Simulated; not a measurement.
# TiCo2: tests of the settings, part 4 of 4

Aim, for TiCo2: test the length of the Broyden history.

DFT r2SCAN, scalar-relativistic, plane waves, PAW. Earlier steps stand in the parts before.

## Step 6: Length of the Broyden history: 8

Input file input.yaml:

```yaml
crystal:
  lattice:
    - [0.0, 3.352, 3.352]
    - [3.352, 0.0, 3.352]
    - [3.352, 3.352, 0.0]
  atoms:
    - { symbol: Ti, position: [0.5, 0.5, 0.5], spin: -0.73 }
    - { symbol: Ti, position: [0.75, 0.75, 0.75], spin: -0.73 }
    - { symbol: Co, position: [0.125, 0.125, 0.125], spin: 1.71 }
    - { symbol: Co, position: [0.625, 0.125, 0.125], spin: 1.71 }
    - { symbol: Co, position: [0.125, 0.125, 0.625], spin: 1.71 }
    - { symbol: Co, position: [0.125, 0.625, 0.125], spin: 1.71 }
basis:
  ecutwfc: 500
kpoints:
  mp_grid: { grid: [10, 10, 10] }
hamiltonian:
  xc: r2scan
scf:
  occupations: { method: gaussian, width: 0.1 }
  mixing: { ndim: 8, algorithm: broyden }
  max_iter: 120
  lower_state_search: "off"
  initial_density: { chi_scale: 0, normalization: atom }
output:
  forces: true
  stress: true
  eigenvalues: true
  populations: true
magnetization:
  spin_polarized: true
```

Command:

```console
> dft run input.yaml --threads 1 --pin off --max-ram 2560MiB --backend cpu --events-out ev --progress --plain --runs-dir out
```

The log of the run:

```text
Warning: RAYON_NUM_THREADS=1 ignored (pool sized by the plan → 1); use --threads N
Engine: dft, x86_64-unknown-linux-gnu
Pseudopotentials: kind: paw
Pseudopotential: Ti, paw, valence charge 12, recommended cutoff 500 eV (meta_gga), Ti.paw
Pseudopotential: Co, paw, valence charge 17, recommended cutoff 500 eV (meta_gga), Co.paw
Functional definition: r2SCAN
  parameter k0 = 0.174
  parameter k1 = 0.065
  parameter a1 = 4.9479
  exchange = r2scan_x(k0 = k0, k1 = k1, a1 = a1)
  correlation = r2scan_c
Crystal: 6 atoms, lattice volume = 75.326 Å³
Basis set: ecut = 500 eV, 1917 PW (Γ), exchange–correlation on 144×144×144 points (64 copies of the dense FFT grid, shifted against one another)
Bands: 61, of which v1, the nominal top of the filled ones, is band 46 counted from 1 (45 counted from 0)
Symmetry: 48 space group operations
Space group: Fd-3m (ITA 227), of the structure as read, at distance tolerance 4.2e-5 Å
Magnetic group: BNS 227.128 (UNI 1630), of the structure as read, at distance tolerance 4.2e-5 Å
k-points: 47 of 1000
Non-local potential: Ti, projectors of the file, l = 0: 3, l = 1: 2, l = 2: 3, l = 3: 1
Non-local potential: Co, projectors of the file, l = 0: 3, l = 1: 2, l = 2: 3, l = 3: 1
PAW form: soft (Blöchl's): semilocal exchange-correlation on the pseudo side does not see the compensation charge
PAW frozen core: Ti, regenerated for the run's functional (the file was generated under x = pbe(κ = 0.804, μ = 0.2195149727645171), c = pbe(β = 0.06672455060314922))
PAW frozen core: Co, regenerated for the run's functional (the file was generated under x = pbe(κ = 0.804, μ = 0.2195149727645171), c = pbe(β = 0.06672455060314922))
PAW one-centre angular grid: Ti, 590 points (default); XC on 160 Gauss nodes
PAW one-centre angular grid: Co, 590 points (default); XC on 160 Gauss nodes
Initial density: superposition of atomic densities (neutral atoms: chi_scale 0, normalization atom)
Starting moments: Σ|m| = 8.3 μB on 6 of 6 sites
Initial wavefunctions: pseudopotential atomic-orbital guess
Functional: x = r2scan, c = r2scan; τ floored in thin density (d = 2e-4 eV/Å³)
SCF iter   1: F=-25504.224457 eV  HF=-25539.401296 eV  |F-HF|=3.52e1  |Δ(HF+E_count)|=         —  Δρ=1.46e-1 (↑4.22e-2 ↓1.46e-1)  dr2=3.96e1  dr2_τ=4.32e-1  dr2_m=2.65e0  M=2.881 μB ∫|m|=4.669 μB  β_m=0.30  ethr=3.10e-3  ⟨swp⟩=4.8  Hψ=17207  notcnv=0  defer=37
preconditioner: auto → Kerker (q_TF=auto, 2.821 Å⁻¹)  [metal: Δε(μ)=0.002 eV  Ē_g=6.650 eV  σ=0.100 eV  W_gap=0.01  n_scr=26 (ndim 8)  ℏωp=28.4 eV  f_vac=0.000  D(μ)=7.31/eV (n_scr^D=88)]
spin=Collinear: Kerker preconditioning applied to the charge; magnetization (m = ρ↑ − ρ↓) channel mixes plain (no charge-response kernel on spin).
SCF iter   2: F=-25531.714300 eV  HF=-25536.582365 eV  |F-HF|=4.87e0  |Δ(HF+E_count)|=    2.82e0  Δρ=7.34e-2 (↑5.82e-2 ↓7.34e-2)  dr2=6.60e0  dr2_τ=9.65e-2  dr2_m=1.46e-1  M=4.073 μB ∫|m|=6.819 μB  β_m=1.00  ethr=3.10e-3  ⟨swp⟩=3.0  Hψ=10807  notcnv=0  defer=727  κ⁻¹=1.0e0(r=1)
SCF iter   3: F=-25532.965920 eV  HF=-25536.441309 eV  |F-HF|=3.48e0  |Δ(HF+E_count)|=   1.41e-1  Δρ=3.06e-2 (↑1.95e-2 ↓3.06e-2)  dr2=4.24e0  dr2_τ=5.96e-2  dr2_m=7.28e-2  M=3.475 μB ∫|m|=6.513 μB  β_m=0.30  ethr=3.10e-3  ⟨swp⟩=2.4  Hψ=8689  notcnv=0  defer=679  κ⁻¹=8.1e-3(r=2)
SCF iter   4: F=-25532.737131 eV  HF=-25536.280317 eV  |F-HF|=3.54e0  |Δ(HF+E_count)|=   1.61e-1  Δρ=5.74e-2 (↑1.67e-2 ↓5.74e-2)  dr2=4.28e0  dr2_τ=6.72e-2  dr2_m=3.57e-1  M=3.943 μB ∫|m|=7.893 μB  β_m=1.00  ethr=3.10e-3  ⟨swp⟩=3.1  Hψ=10027  notcnv=0  defer=618  κ⁻¹=8.6e-5(r=3)
SCF iter   5: F=-25531.697908 eV  HF=-25536.500069 eV  |F-HF|=4.80e0  |Δ(HF+E_count)|=   2.20e-1  Δρ=5.50e-2 (↑1.46e-2 ↓5.50e-2)  dr2=5.38e0  dr2_τ=4.99e-2  dr2_m=3.71e-1  M=3.375 μB ∫|m|=6.876 μB  β_m=0.30  ethr=3.10e-3  ⟨swp⟩=3.2  Hψ=10193  notcnv=0  defer=618  κ⁻¹=6.4e-5(r=4)
SCF iter   6: F=-25536.255384 eV  HF=-25536.152854 eV  |F-HF|=1.03e-1  |Δ(HF+E_count)|=   3.47e-1  Δρ=4.92e-3 (↑4.92e-3 ↓2.61e-3)  dr2=1.19e-2  dr2_τ=2.20e-2  dr2_m=4.20e-3  M=3.692 μB ∫|m|=7.668 μB  β_m=1.00  ethr=3.10e-3  ⟨swp⟩=2.1  Hψ=7725  notcnv=0  defer=628  κ⁻¹=5.0e-6(r=5)
SCF iter   7: F=-25536.190239 eV  HF=-25536.232677 eV  |F-HF|=4.24e-2  |Δ(HF+E_count)|=   7.98e-2  Δρ=1.16e-2 (↑2.25e-3 ↓1.16e-2)  dr2=1.15e-1  dr2_τ=8.03e-4  dr2_m=2.57e-2  M=3.764 μB ∫|m|=7.966 μB  β_m=1.00  ethr=1.29e-5  ⟨swp⟩=2.0  Hψ=10694  notcnv=0  defer=649  κ⁻¹=1.6e-6(r=6)
SCF iter   8: F=-25536.207943 eV  HF=-25536.249171 eV  |F-HF|=4.12e-2  |Δ(HF+E_count)|=   1.65e-2  Δρ=8.83e-3 (↑2.59e-3 ↓8.83e-3)  dr2=1.07e-1  dr2_τ=8.36e-4  dr2_m=8.39e-3  M=3.809 μB ∫|m|=8.130 μB  β_m=1.00  ethr=1.29e-5  ⟨swp⟩=2.0  Hψ=7324  notcnv=0  defer=632  κ⁻¹=1.0e-7(r=7)
SCF iter   9: F=-25536.110789 eV  HF=-25536.276507 eV  |F-HF|=1.66e-1  |Δ(HF+E_count)|=   2.73e-2  Δρ=1.17e-2 (↑4.41e-3 ↓1.17e-2)  dr2=2.32e-1  dr2_τ=1.21e-3  dr2_m=1.06e-2  M=3.874 μB ∫|m|=8.307 μB  β_m=1.00  ethr=1.29e-5  ⟨swp⟩=2.0  Hψ=6703  notcnv=0  defer=632  κ⁻¹=1.9e-8(r=8)
SCF iter  10: F=-25536.304037 eV  HF=-25536.279200 eV  |F-HF|=2.48e-2  |Δ(HF+E_count)|=   2.69e-3  Δρ=2.39e-3 (↑2.39e-3 ↓2.25e-3)  dr2=1.17e-2  dr2_τ=9.12e-4  dr2_m=4.43e-4  M=3.867 μB ∫|m|=8.282 μB  β_m=0.30  ethr=1.29e-5  ⟨swp⟩=2.0  Hψ=8076  notcnv=0  defer=632  κ⁻¹=1.0e-8(r=8)
SCF iter  11: F=-25536.283464 eV  HF=-25536.298583 eV  |F-HF|=1.51e-2  |Δ(HF+E_count)|=   1.94e-2  Δρ=5.49e-3 (↑2.16e-3 ↓5.49e-3)  dr2=4.23e-2  dr2_τ=2.47e-4  dr2_m=2.89e-3  M=3.914 μB ∫|m|=8.363 μB  β_m=1.00  ethr=1.28e-5  ⟨swp⟩=1.5  Hψ=6106  notcnv=0  defer=619  κ⁻¹=8.8e-9(r=8)
SCF iter  12: F=-25536.293961 eV  HF=-25536.307281 eV  |F-HF|=1.33e-2  |Δ(HF+E_count)|=   8.70e-3  Δρ=4.77e-3 (↑2.17e-3 ↓4.77e-3)  dr2=3.63e-2  dr2_τ=2.90e-4  dr2_m=1.55e-3  M=3.947 μB ∫|m|=8.415 μB  β_m=1.00  ethr=1.28e-5  ⟨swp⟩=1.9  Hψ=6210  notcnv=0  defer=619  κ⁻¹=6.4e-9(r=8)
SCF iter  13: F=-25536.278797 eV  HF=-25536.315392 eV  |F-HF|=3.66e-2  |Δ(HF+E_count)|=   8.11e-3  Δρ=5.85e-3 (↑2.87e-3 ↓5.85e-3)  dr2=5.92e-2  dr2_τ=3.49e-4  dr2_m=1.90e-3  M=3.985 μB ∫|m|=8.477 μB  β_m=1.00  ethr=1.28e-5  ⟨swp⟩=1.5  Hψ=6030  notcnv=0  defer=594  κ⁻¹=1.9e-8(r=8)
SCF iter  14: F=-25536.172838 eV  HF=-25536.327873 eV  |F-HF|=1.55e-1  |Δ(HF+E_count)|=   1.25e-2  Δρ=9.90e-3 (↑5.05e-3 ↓9.90e-3)  dr2=1.89e-1  dr2_τ=9.34e-4  dr2_m=4.63e-3  M=4.040 μB ∫|m|=8.586 μB  β_m=1.00  ethr=1.28e-5  ⟨swp⟩=1.9  Hψ=6439  notcnv=0  defer=586  κ⁻¹=1.4e-7(r=8)
SCF iter  15: F=-25536.232231 eV  HF=-25536.327765 eV  |F-HF|=9.55e-2  |Δ(HF+E_count)|=   1.08e-4  Δρ=6.80e-3 (↑5.45e-3 ↓6.80e-3)  dr2=1.21e-1  dr2_τ=1.03e-3  dr2_m=4.41e-4  M=4.060 μB ∫|m|=8.605 μB  β_m=1.20  ethr=1.28e-5  ⟨swp⟩=1.9  Hψ=6563  notcnv=0  defer=568
Mixer restart at iter 15: flushing history
spin-set hold released at iteration 15 (site moments' squared step at or under half its running peak, from the soft ceiling on): the magnetisation degrees of freedom join the quasi-Newton model from the next iteration; the mixer history was flushed
SCF iter  16: F=-25536.279562 eV  HF=-25536.329891 eV  |F-HF|=5.03e-2  |Δ(HF+E_count)|=   2.13e-3  Δρ=8.52e-3 (↑2.45e-3 ↓8.52e-3)  dr2=6.22e-2  dr2_τ=7.09e-4  dr2_m=8.64e-3  M=3.978 μB ∫|m|=8.448 μB  β_m=1.20  ethr=1.28e-5  ⟨swp⟩=2.6  Hψ=10352  notcnv=0  defer=535  κ⁻¹=1.0e0(r=1)
SCF iter  17: F=-25536.335387 eV  HF=-25536.330318 eV  |F-HF|=5.07e-3  |Δ(HF+E_count)|=   4.27e-4  Δρ=1.80e-3 (↑1.40e-3 ↓1.80e-3)  dr2=1.48e-3  dr2_τ=3.96e-5  dr2_m=2.57e-4  M=4.032 μB ∫|m|=8.503 μB  β_m=1.20  ethr=1.28e-5  ⟨swp⟩=2.0  Hψ=8260  notcnv=0  defer=524  κ⁻¹=7.2e-3(r=2)
SCF iter  18: F=-25536.337570 eV  HF=-25536.333066 eV  |F-HF|=4.50e-3  |Δ(HF+E_count)|=   2.75e-3  Δρ=1.61e-3 (↑1.12e-3 ↓1.61e-3)  dr2=1.16e-3  dr2_τ=2.28e-5  dr2_m=1.21e-4  M=4.054 μB ∫|m|=8.498 μB  β_m=1.20  ethr=1.60e-6  ⟨swp⟩=1.6  Hψ=6499  notcnv=0  defer=519  κ⁻¹=2.7e-4(r=3)
SCF iter  19: F=-25536.341968 eV  HF=-25536.338944 eV  |F-HF|=3.02e-3  |Δ(HF+E_count)|=   5.88e-3  Δρ=1.22e-3 (↑8.26e-4 ↓1.22e-3)  dr2=5.89e-4  dr2_τ=1.20e-5  dr2_m=3.60e-5  M=4.092 μB ∫|m|=8.478 μB  β_m=1.20  ethr=1.26e-6  ⟨swp⟩=2.0  Hψ=8515  notcnv=0  defer=519  κ⁻¹=3.4e-5(r=4)
SCF iter  20: F=-25536.346405 eV  HF=-25536.345616 eV  |F-HF|=7.89e-4  |Δ(HF+E_count)|=   6.67e-3  Δρ=8.66e-4 (↑5.07e-4 ↓8.66e-4)  dr2=4.19e-4  dr2_τ=6.17e-6  dr2_m=8.00e-5  M=4.135 μB ∫|m|=8.448 μB  β_m=1.20  ethr=6.40e-7  ⟨swp⟩=2.2  Hψ=10190  notcnv=0  defer=511  κ⁻¹=1.5e-5(r=5)
SCF iter  21: F=-25536.347376 eV  HF=-25536.346902 eV  |F-HF|=4.74e-4  |Δ(HF+E_count)|=   1.29e-3  Δρ=5.58e-4 (↑3.51e-4 ↓5.58e-4)  dr2=1.40e-4  dr2_τ=2.47e-6  dr2_m=2.82e-5  M=4.141 μB ∫|m|=8.435 μB  β_m=1.20  ethr=4.55e-7  ⟨swp⟩=2.0  Hψ=8693  notcnv=0  defer=505  κ⁻¹=1.3e-5(r=6)
SCF iter  22: F=-25536.348002 eV  HF=-25536.347837 eV  |F-HF|=1.65e-4  |Δ(HF+E_count)|=   9.35e-4  Δρ=2.78e-4 (↑2.20e-4 ↓2.78e-4)  dr2=2.87e-5  dr2_τ=8.62e-7  dr2_m=1.63e-5  M=4.142 μB ∫|m|=8.406 μB  β_m=1.20  ethr=1.53e-7  ⟨swp⟩=2.1  Hψ=8986  notcnv=0  defer=502  κ⁻¹=5.2e-6(r=7)
SCF iter  23: F=-25536.348192 eV  HF=-25536.348153 eV  |F-HF|=3.88e-5  |Δ(HF+E_count)|=   3.16e-4  Δρ=1.39e-4 (↑1.39e-4 ↓8.12e-5)  dr2=7.91e-6  dr2_τ=4.41e-7  dr2_m=3.55e-6  M=4.140 μB ∫|m|=8.377 μB  β_m=1.20  ethr=3.12e-8  ⟨swp⟩=2.6  Hψ=9922  notcnv=0  defer=508  κ⁻¹=2.0e-6(r=8)
SCF iter  24: F=-25536.348222 eV  HF=-25536.348206 eV  |F-HF|=1.58e-5  |Δ(HF+E_count)|=   5.37e-5  Δρ=8.22e-5 (↑8.22e-5 ↓6.35e-5)  dr2=1.75e-6  dr2_τ=8.18e-8  dr2_m=3.02e-6  M=4.140 μB ∫|m|=8.361 μB  β_m=1.20  ethr=8.60e-9  ⟨swp⟩=2.4  Hψ=9704  notcnv=0  defer=508  κ⁻¹=7.5e-6(r=8)
SCF iter  25: F=-25536.348227 eV  HF=-25536.348221 eV  |F-HF|=6.33e-6  |Δ(HF+E_count)|=   1.41e-5  Δρ=4.07e-5 (↑3.42e-5 ↓4.07e-5)  dr2=1.38e-6  dr2_τ=2.55e-8  dr2_m=6.25e-7  M=4.138 μB ∫|m|=8.356 μB  β_m=1.20  ethr=1.90e-9  ⟨swp⟩=2.0  Hψ=9595  notcnv=0  defer=508  κ⁻¹=2.0e-4(r=8)
SCF iter  26: F=-25536.348230 eV  HF=-25536.348229 eV  |F-HF|=9.34e-7  |Δ(HF+E_count)|=   8.81e-6  Δρ=4.29e-5 (↑1.75e-5 ↓4.29e-5)  dr2=2.01e-6  dr2_τ=1.56e-8  dr2_m=3.46e-7  M=4.138 μB ∫|m|=8.350 μB  β_m=1.20  ethr=1.50e-9  ⟨swp⟩=2.2  Hψ=9142  notcnv=0  defer=508  κ⁻¹=3.1e-5(r=8)
SCF iter  27: F=-25536.348232 eV  HF=-25536.348232 eV  |F-HF|=2.48e-8  |Δ(HF+E_count)|=   2.47e-6  Δρ=2.20e-5 (↑1.35e-5 ↓2.20e-5)  dr2=6.48e-7  dr2_τ=9.30e-9  dr2_m=1.05e-7  M=4.137 μB ∫|m|=8.347 μB  β_m=1.20  ethr=1.50e-9  ⟨swp⟩=2.0  Hψ=7359  notcnv=0  defer=508  κ⁻¹=5.4e-5(r=8)
SCF iter  28: F=-25536.348233 eV  HF=-25536.348233 eV  |F-HF|=6.40e-9  |Δ(HF+E_count)|=   7.56e-7  Δρ=9.29e-6 (↑9.29e-6 ↓9.06e-6)  dr2=9.13e-8  dr2_τ=2.92e-9  dr2_m=1.14e-9  M=4.138 μB ∫|m|=8.344 μB  ethr=1.09e-10  ⟨swp⟩=9.0  Hψ=26561  notcnv=0
SCF 1 converged in 28 iterations: F = -25536.348233 eV  dr2 = 9.13e-8
this state was not tested for a lower state beside it, because the mixer in use, unlike msr1, does not test its closes by its own steps (another_mixer; see scf.mixing.algorithm and scf.lower_state_search)
SCF converged after 28 iterations
Magnetization: 4.1375 μB (48.0688 up, 43.9312 down)
Absolute magnetization: 8.3456 μB (∫|ρ↑−ρ↓|, with the PAW one-centre terms)
Spin contamination: 1.2117 ħ² per cell (⟨S²⟩ above its minimum at these occupations)
Per-site moments (μB) at R_I (Å): [(-0.6651037721455052, 1.1464742744061027), (-0.665103772145505, 1.1464742744061027), (1.5542584428840491, 0.9777165463466391), (1.5542584428840502, 0.9777165463466391), (1.5542584428840511, 0.9777165463466391), (1.5542584428840498, 0.9777165463466391)]
Free energy (F): -25536.348233 eV
Harris-Foulkes:  -25536.348233 eV  (|F-HF|=6.40e-9)
Internal energy: -25536.327738 eV  (E = F + TS)
E sigma→0 (E₀):  -25536.337985 eV
Entropy (-TS):   -0.020495 eV (-3.416 meV/atom)
Fermi energy:    17.249667 eV
--- Per-component energies (eV) ---
  E_band       = -1452.065315
  E_kinetic    = 2367.434390
  E_local      = -14358.462695  (includes V_loc(G=0)·N_el)
  E_nonlocal   = 1827.353474
  E_hartree    = 6103.010024
  E_xc         = -820.306523
  E_vxc        = -1191.422863  (∫ρ·V_xc dr)
  E_paw        = -8202.780925  (= ΣΔE_a)
  E_vpaw       = -2380.743751  (= ΣTr[D̂ρ^β])
  E_aug_tail   = 0.000334  (compensation charges beyond the density's cutoff)
  E_vtau       = 77.745369  (kinetic-family band-sum trace: ∫τ·v_τ [+ j·A + Jᵃ·Aᵃ] dr)
  E_ewald      = -12450.888079
  E_core_change = -1.687739  (= ΣΔE_core)
  E_smearing   = -0.020495  (= −TS)
  E_closure    = 0.000000  (closes the sum)
  Σ components = -25536.348233   (vs F -25536.348233, Δ=0.00e0)
--- Forces (eV/Å), atoms counted from 1 ---
  atom   1  Ti     0.00000000     0.00000000     0.00000000
  atom   2  Ti     0.00000000     0.00000000     0.00000000
  atom   3  Co     0.00000000    -0.00000000     0.00000000
  atom   4  Co     0.00000000    -0.00000000     0.00000000
  atom   5  Co     0.00000000    -0.00000000    -0.00000000
  atom   6  Co     0.00000000    -0.00000000    -0.00000000
  max |Σ_I F_I| component: 2.60e-18 eV/Å
--- Stress (GPa, compression-positive) ---
       -1.322695      -0.000000       0.000000
       -0.000000      -1.322695       0.000000
       -0.000000       0.000000      -1.322695
  P = ⅓ Tr σ = -1.3227 GPa (-13.227 kbar)
--- Band table (eV; the first three rows and the last of 94) ---
  k-point 0 ↑: bands = ["-83.0242", "-82.9605", "-82.9605", "-82.9605", "-45.0331", "-44.8951", "-44.8951", "-44.8951", "-44.8533", "-44.8533", "-44.7033", "-44.7033", "-44.7033", "-44.5932", "-44.5932", "-44.5932", "-42.0172", "-41.9358", "-17.2486", "-17.2486", "-17.2486", "-17.0674", "-17.0674", "-17.0674", "8.5293", "11.4423", "12.0532", "12.0532", "12.0532", "12.8619", "12.8619", "12.8619", "13.1378", "13.1378", "14.7820", "14.7820", "14.8040", "14.8040", "14.8040", "15.1536", "15.1536", "15.1536", "15.9358", "15.9358", "16.4444", "16.4444", "16.4444", "16.5344", "16.5344", "16.5344", "18.1396", "18.1396", "18.1396", "18.2531", "19.9087", "19.9087", "22.9872", "22.9872", "22.9872", "25.0213", "25.0213"]
  k-point 1 ↑: bands = ["-83.0231", "-82.9616", "-82.9605", "-82.9605", "-45.0262", "-44.8931", "-44.8921", "-44.8921", "-44.8517", "-44.8517", "-44.7066", "-44.7066", "-44.7033", "-44.6025", "-44.5945", "-44.5945", "-42.0156", "-41.9373", "-17.2506", "-17.2506", "-17.2481", "-17.0685", "-17.0654", "-17.0654", "8.6444", "11.4913", "12.0625", "12.0874", "12.0874", "12.8319", "12.8901", "12.8901", "13.1609", "13.1609", "14.6893", "14.6893", "14.7847", "14.7847", "14.8000", "15.0387", "15.0898", "15.0898", "15.8727", "15.8727", "16.3278", "16.3278", "16.4038", "16.4443", "16.8724", "16.8724", "17.4617", "18.1063", "18.1063", "18.8929", "19.8906", "19.8906", "22.3693", "22.8836", "22.8836", "25.0904", "25.0904"]
  k-point 2 ↑: bands = ["-83.0198", "-82.9649", "-82.9605", "-82.9605", "-45.0080", "-44.8859", "-44.8851", "-44.8851", "-44.8456", "-44.8456", "-44.7167", "-44.7167", "-44.7033", "-44.6289", "-44.5977", "-44.5977", "-42.0109", "-41.9415", "-17.2557", "-17.2557", "-17.2475", "-17.0708", "-17.0602", "-17.0602", "8.9804", "11.6146", "12.0966", "12.1837", "12.1837", "12.7502", "12.9636", "12.9636", "13.2405", "13.2405", "14.4356", "14.4356", "14.7254", "14.7444", "14.7444", "14.7897", "14.9516", "14.9516", "15.6002", "15.6002", "15.8070", "16.4441", "16.6293", "16.6293", "17.0757", "17.2082", "17.2082", "18.0218", "18.0218", "19.4680", "19.8551", "19.8551", "21.3766", "22.5474", "22.5474", "24.8222", "24.8222"]
  k-point 46 ↓: bands = ["-80.5232", "-80.5232", "-80.4881", "-80.4881", "-42.7389", "-42.7389", "-42.4878", "-42.4878", "-42.3938", "-42.3938", "-42.3426", "-42.3426", "-42.3381", "-42.3381", "-42.2754", "-42.2754", "-42.2048", "-42.2048", "-18.0610", "-18.0610", "-17.9232", "-17.9232", "-17.7846", "-17.7846", "11.5441", "11.5441", "12.7269", "12.7269", "14.0587", "14.0587", "14.2556", "14.2556", "14.8181", "14.8181", "15.0833", "15.0833", "15.2470", "15.2470", "15.6265", "15.6265", "15.8244", "15.8244", "16.7028", "16.7028", "17.7809", "17.7809", "17.8458", "17.8458", "18.1075", "18.1075", "18.5078", "18.5078", "19.2373", "19.2373", "19.3097", "19.3097", "19.5461", "19.5461", "22.9901", "22.9901", "26.2648"]
--- Löwdin populations: 6 sites ---
  site symbol       q [e]    m [muB]
     0     Ti     11.8268    -0.8272
     1     Ti     11.8268    -0.8272
     2     Co     16.7684     1.5362
     3     Co     16.7684     1.5362
     4     Co     16.7684     1.5362
     5     Co     16.7684     1.5362
  spilling = 0.013833 (of n_electrons = 92.000000)
```

Run time: 1.9 min. Hardware: 1 thread of Intel Xeon at 2.70GHz, shared host; peak memory 0.84 GiB.

Result: -4256.0563 eV/atom at zero smearing, pressure -1.32 GPa and no gap on the mesh. Site moments in spheres: Ti -0.67 (×2), Co +1.55 (×4) μB; cell moment 4.14 μB. The log warns that the state wasn't tested for a lower one.

## Step 7: What the length of the Broyden history changes

All start from plain superposed atomic densities. The mixer is switched to Broyden's for this series.

```
length of the Broyden history  converged  SCF cycles  energy above the lowest (meV/atom)  CPU time
                            1        yes          54                                0.00   2.9 min
                            3        yes          28                                0.00   1.9 min
                            5        yes          28                                0.00     2 min
                            8        yes          28                                0.00   1.9 min
```

Times: CPU seconds on a shared machine, a rough guide.

Residual dr2 (eV) at cycles 1, 3, 5 and 9:

```
length of the Broyden history        1        3        5        9
                            1  4.0e+01  4.2e+00  4.3e-01  6.1e-03
                            3  4.0e+01  4.2e+00  5.4e+00  8.5e-04
                            5  4.0e+01  4.2e+00  5.4e+00  1.3e-02
                            8  4.0e+01  4.2e+00  5.4e+00  2.3e-01
```

## Step 8: What came out

This closing draws on all 4 parts.

| quantity | value |
| --- | --- |
| fewest cycles, length of the Broyden history | 28 with 3, 5 and 8 |

In words: Cycles by length of the Broyden history: 28 for 3, 5 and 8, up to 54 for 1. The converged energies agree, as they must where the state is the same. Other magnetic orders or occupations could lie lower; they were not searched in full.
